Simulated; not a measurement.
# BiTe: restoring forces, part 2 of 2

Aim: deform BiTe (atom 2 (Te) moved by (0.057, 0.057, 0.000) Å) and compute stress, forces and field gradients with LAPW, PAW and all-electron datasets made for the crystal.

DFT PBE; a database cell (COD). «Crystal datasets» are all-electron PAW datasets made for this crystal.

### 5 All-electron PAW on datasets made for the crystal

The input, input.yaml:

```yaml
crystal:
  lattice:
    - [0.0, 3.235, 3.235]
    - [3.235, 0.0, 3.235]
    - [3.235, 3.235, 0.0]
  atoms:
    - { symbol: Bi, position: [0.0, 0.0, 0.0] }
    - { symbol: Te, position: [0.5, 0.5, 0.5174865533] }
kpoints:
  mp_grid: { grid: [10, 10, 10] }
scf:
  occupations: { method: fermi_dirac, width: 0.03 }
hamiltonian:
  xc: pbe
  pseudopotentials: { kind: all_electron, datasets: crystal }
output:
  forces: true
  stress: true
  eigenvalues: true
  efg: { contact_densities: true }
```

What it wrote:

```text
hamiltonian.pseudopotentials.datasets: crystal makes datasets for this crystal and solves the spheres of its atoms anew in each pass: cutoff 240.0 eV, the density's 960.0 eV; for an error of 0.50 meV an atom under PBE, 1.0 meV for the cell; an energy difference from a run of another recipe may be off by several times the error for the cell, under r2SCAN by more, where some 0.1 meV an atom stays at smaller errors; Te in spheres of 1.376 Å, 6 of its electrons in bands, 10 on its site; Bi in spheres of 1.376 Å, 15 of its electrons in bands; only band paths and densities of states list, in semicore columns, the levels of the semicore shells that are solved separately: 4d of Te
Te, Bi: output.efg is read without spin–orbit coupling, which moves field gradients at and beside such atoms by some per cent and up to a factor of two; PAW files take it under magnetization.noncollinear and magnetization.spin_orbit
Engine: dft
Pseudopotentials: kind: all_electron
Pseudopotential: Bi, paw, valence charge 15, recommended cutoff 240 eV (normal), Koelling and Harmon's equation, gaussian nucleus
Pseudopotential: Te, paw, valence charge 16, recommended cutoff 240 eV (normal), Koelling and Harmon's equation, gaussian nucleus
Functional definition: PBE
  parameter kappa = 0.804
  parameter beta = 0.06672455060314922
  exchange = pbe_x(kappa = kappa, mu = beta*pi^2/3)
  correlation = pbe_c(beta = beta)
Crystal: 2 atoms, lattice volume = 67.710 Å³
Basis set: ecut = 240 eV, 537 PW (Γ), exchange–correlation on 48×48×48 points (8 copies of the dense FFT grid, shifted against one another)
Bands: 15, of which v1, the nominal top of the filled ones, is band 11 counted from 1 (10 counted from 0)
Symmetry: 4 space group operations
Space group: Imm2 (ITA 44), of the structure as read, at distance tolerance 4.1e-5 Å
k-points: 171 of 1000 (time reversal used)
Non-local potential: Bi, projectors of the file, l = 0: 1, l = 1: 1, l = 2: 2
Non-local potential: Te, projectors of the file, l = 0: 1, l = 1: 1
PAW form: soft (Blöchl's): semilocal exchange-correlation on the pseudo side does not see the compensation charge
PAW one-centre angular grid: Bi, 590 points (default); XC on its mesh's 1809 points in the sphere
PAW one-centre angular grid: Te, 110 points (default); XC on its mesh's 1857 points in the sphere
Initial density: superposition of atomic densities (neutral atoms: chi_scale 0, normalization atom)
Initial wavefunctions: pseudopotential atomic-orbital guess
Functional: x = pbe(κ = 0.804, μ = 0.2195149727645171), c = pbe(β = 0.06672455060314922)
iter 1 solved again at ethr=8.50e-4 eV; its pass at ethr=1.00e-1 eV (dr2=1.78e-1 eV) is discarded
SCF iter   1: F=—  HF=-770590.507291 eV  |F-HF|=—  |Δ(HF+E_count)|=         —  Δρ=1.15e-2  dr2=1.61e-1  ethr=8.50e-4  ⟨swp⟩=5.9  Hψ=16971  notcnv=0
preconditioner: auto → Kerker (q_TF=auto, 2.245 Å⁻¹)  [metal: Δε(μ)=0.003 eV  Ē_g=9.490 eV  σ=0.030 eV  W_gap=0.03  n_scr=14 (ndim 8)  ℏωp=15.0 eV  f_vac=0.000  D(μ)=1.56/eV (n_scr^D=14)]
SCF iter   2: F=—  HF=-770590.483157 eV  |F-HF|=—  |Δ(HF+E_count)|=   2.41e-2  Δρ=6.84e-3  dr2=4.80e-2  ethr=7.65e-4  ⟨swp⟩=3.5  Hψ=5971  notcnv=0  defer=45
iter 3 solved again at ethr=1.47e-5 eV; its pass at ethr=2.28e-4 eV (dr2=3.08e-3 eV) is discarded
SCF iter   3: F=—  HF=-770590.478223 eV  |F-HF|=—  |Δ(HF+E_count)|=   4.93e-3  Δρ=2.07e-3  dr2=2.99e-3  ethr=1.47e-5  ⟨swp⟩=2.4  Hψ=11973  notcnv=0  defer=52
SCF iter   4: F=—  HF=-770590.478378 eV  |F-HF|=—  |Δ(HF+E_count)|=   1.55e-4  Δρ=1.02e-3  dr2=6.99e-4  ethr=1.43e-5  ⟨swp⟩=2.2  Hψ=4510  notcnv=0  defer=35
SCF iter   5: F=—  HF=-770590.478643 eV  |F-HF|=—  |Δ(HF+E_count)|=   2.65e-4  Δρ=1.29e-4  dr2=1.87e-5  ethr=3.33e-6  ⟨swp⟩=3.1  Hψ=5149  notcnv=0  defer=13
SCF iter   6: F=—  HF=-770590.478664 eV  |F-HF|=—  |Δ(HF+E_count)|=   2.17e-5  Δρ=7.50e-5  dr2=7.20e-6  ethr=8.91e-8  ⟨swp⟩=3.1  Hψ=5105  notcnv=0  defer=7
SCF iter   7: F=—  HF=-770590.478673 eV  |F-HF|=—  |Δ(HF+E_count)|=   8.69e-6  Δρ=2.33e-5  dr2=7.54e-7  ethr=3.43e-8  ⟨swp⟩=3.0  Hψ=5318  notcnv=0  defer=5
iter 8 closing phase opened: the close's accurate solve read onsite_residual=6.26e-8 eV against 6.25e-8 eV; the close is withheld, and while its budget lasts the loop goes on, solving accurately
SCF iter   8: F=-770590.478674 eV  HF=-770590.478674 eV  |F-HF|=5.32e-8  |Δ(HF+E_count)|=   7.38e-7  Δρ=5.93e-6  dr2=4.02e-8  ethr=3.59e-9  ⟨swp⟩=3.1  Hψ=11576  notcnv=0  defer=4
SCF iter   9: F=—  HF=-770590.478674 eV  |F-HF|=—  |Δ(HF+E_count)|=  6.98e-10  Δρ=5.95e-6  dr2=4.11e-8  ethr=1.00e-12  ⟨swp⟩=1.4  Hψ=2660  notcnv=0
SCF iter  10: F=-770590.478674 eV  HF=-770590.478674 eV  |F-HF|=2.10e-9  |Δ(HF+E_count)|=   2.03e-8  Δρ=2.14e-6  dr2=2.62e-9  ethr=1.00e-12  ⟨swp⟩=4.0  Hψ=7160  notcnv=0
SCF 1 converged in 10 iterations: F = -770590.478674 eV  dr2 = 2.62e-9
  Residual-converged pass: the last iteration was solved by the pass's rule, and is the pass (adopted: true)  max |occ|·‖R‖ = 5.0e-6 eV (tolerance 5.3e-6 eV)  dr2=2.62e-9  dr2_onsite=2.19e-9
SCF converged after 10 iterations
Free energy (F): -770590.478674 eV
Harris-Foulkes:  -770590.478674 eV  (|F-HF|=2.10e-9)
Internal energy: -770590.473798 eV  (E = F + TS)
E sigma→0 (E₀):  -770590.476236 eV
Entropy (-TS):   -0.004876 eV (-2.438 meV/atom)
Past the cutoff: the bands carry plane waves up to 1.75 times it, of which those up to 1.5 times it add -0.000365 eV an atom, each by itself; the spheres take 0.000603 eV an atom off the energy for waves past 1.75 times it
By the cutoff:   a pressure is off by up to 0.008 GPa (1.2 times the spheres' own share and the shells' term, over an atom's volume, and 0.004 GPa: a bound that held against runs at twice the plane waves)
Past the cutoffs: a stress includes 0.0017 GPa for waves and charges beyond them, in addition to the slope of what the spheres take
In the spheres:  the bands' charges fall short by 8.3e-7 e at most (sound up to 1e-3), those of shells solved beside the bands by 3.6e-7 e (sound up to 5e-4)
Fermi energy:    12.722868 eV
--- Per-component energies (eV) ---
  The terms above E_closure are by the made datasets' own strengths, without shells solved beside the bands.
--- Forces (eV/Å), atoms counted from 1 ---
  atom   1  Bi     0.14374586     0.14374586     0.00000000
  atom   2  Te    -0.14377837    -0.14377837     0.00000000
  max |Σ_I F_I| component: 3.25e-5 eV/Å
--- Stress (GPa, compression-positive) ---
        0.948758      -0.073698      -0.000000
       -0.073698       0.948758       0.000000
        0.000000       0.000000       0.863454
  P = ⅓ Tr σ = 0.9203 GPa (9.203 kbar)
  It holds what live shells' own plane waves past their cutoff add
--- PAW observables at the nuclei: V_zz in 10²¹ V/m², potentials from the cell's mean, atoms counted from 1 ---
  atom   1  Bi V_zz =    +0.907236   η = 0.1123   by run symmetry: allowed
            electrostatic potential = -17829.594662 V   contact ρ = 17893995.969020 e/Å³
  atom   2  Te V_zz =    +0.331473   η = 0.0980   by run symmetry: allowed
            electrostatic potential = -8649.063995 V   contact ρ = 1468611.317353 e/Å³
--- Band table (eV; the first three rows and the last of 171) ---
  k-point 0: bands = ["-10.4393", "-10.4379", "-10.4352", "-10.4352", "-10.4338", "-0.8035", "4.6088", "10.1623", "10.1810", "10.1846", "14.8472", "14.8532", "14.8843", "17.4112"]
  k-point 1: bands = ["-10.4397", "-10.4384", "-10.4347", "-10.4347", "-10.4335", "-0.7143", "4.3844", "10.1905", "10.2115", "10.2745", "14.4244", "14.5107", "14.5323", "17.2945"]
  k-point 2: bands = ["-10.4409", "-10.4398", "-10.4339", "-10.4331", "-10.4321", "-0.4495", "3.7957", "10.2804", "10.3030", "10.4856", "13.6083", "13.7704", "13.7876", "17.3515"]
  k-point 170: bands = ["-10.4524", "-10.4390", "-10.4348", "-10.4250", "-10.4235", "0.9494", "2.7877", "7.0661", "8.6993", "8.7225", "14.9013", "16.3213", "16.3844", "17.6792"]
```

Wall time 45 s (1 thread, shared host).

In short: pressure 0.92 GPa; no gap; largest force 0.203 eV/Å; Vzz Bi1 0.91 (η = 0.11), Te2 0.33 (η = 0.10) (10²¹ V/m²).

### 6 Stress and forces compared

Stress (GPa, compression positive):

| method | xx | yy | zz | yz | xz | xy |
| --- | --- | --- | --- | --- | --- | --- |
| LAPW | 0.95 | 0.95 | 0.86 | 0.00 | 0.00 | -0.07 |
| PAW | 0.94 | 0.94 | 0.85 | 0.00 | 0.00 | -0.07 |
| crystal datasets | 0.95 | 0.95 | 0.86 | 0.00 | 0.00 | -0.07 |

Forces (eV/Å):

| atom | LAPW x | LAPW y | LAPW z | PAW x | PAW y | PAW z | crystal datasets x | crystal datasets y | crystal datasets z |
| --- | --- | --- | --- | --- | --- | --- | --- | --- | --- |
| Bi1 | 0.144 | 0.144 | 0.000 | 0.144 | 0.144 | 0.000 | 0.144 | 0.144 | 0.000 |
| Te2 | -0.144 | -0.144 | 0.000 | -0.144 | -0.144 | 0.000 | -0.144 | -0.144 | 0.000 |

```
          method  pressure (GPa)  largest force (eV/Å)  Vzz Bi1 (10²¹ V/m²)  Vzz Te2 (10²¹ V/m²)  SCF cycles, all passes     time
            LAPW            0.92                 0.203                    –                    –                       7  2.1 min
             PAW            0.91                 0.203                 0.90                 0.33                       6     25 s
crystal datasets            0.92                 0.203                 0.91                 0.33                      10     45 s
```

### 7 Summary of results

This closing draws on all 2 parts.

| quantity | value |
| --- | --- |
| pressure | LAPW 0.92, PAW 0.91, crystal datasets 0.92 GPa |
| largest shear or deviatoric stress (LAPW) | 0.07 GPa |
| force on Te2 along the move | -0.203 eV/Å |

What this shows: Te2 feels a force against its move, a stiffness of 2.54 eV/Å² with all periodic images moving together. No run of the undeformed cell stands beside it, so the pressure holds what the given cell had before the change. PAW: stress within 0.01 GPa of LAPW, forces within 1 meV/Å. Crystal datasets: stress within 0.01 GPa of LAPW, forces within 1 meV/Å. Spin-orbit coupling is left out, though the cell holds Bi; in elements this heavy it can shift bands and gaps by tenths of an eV.
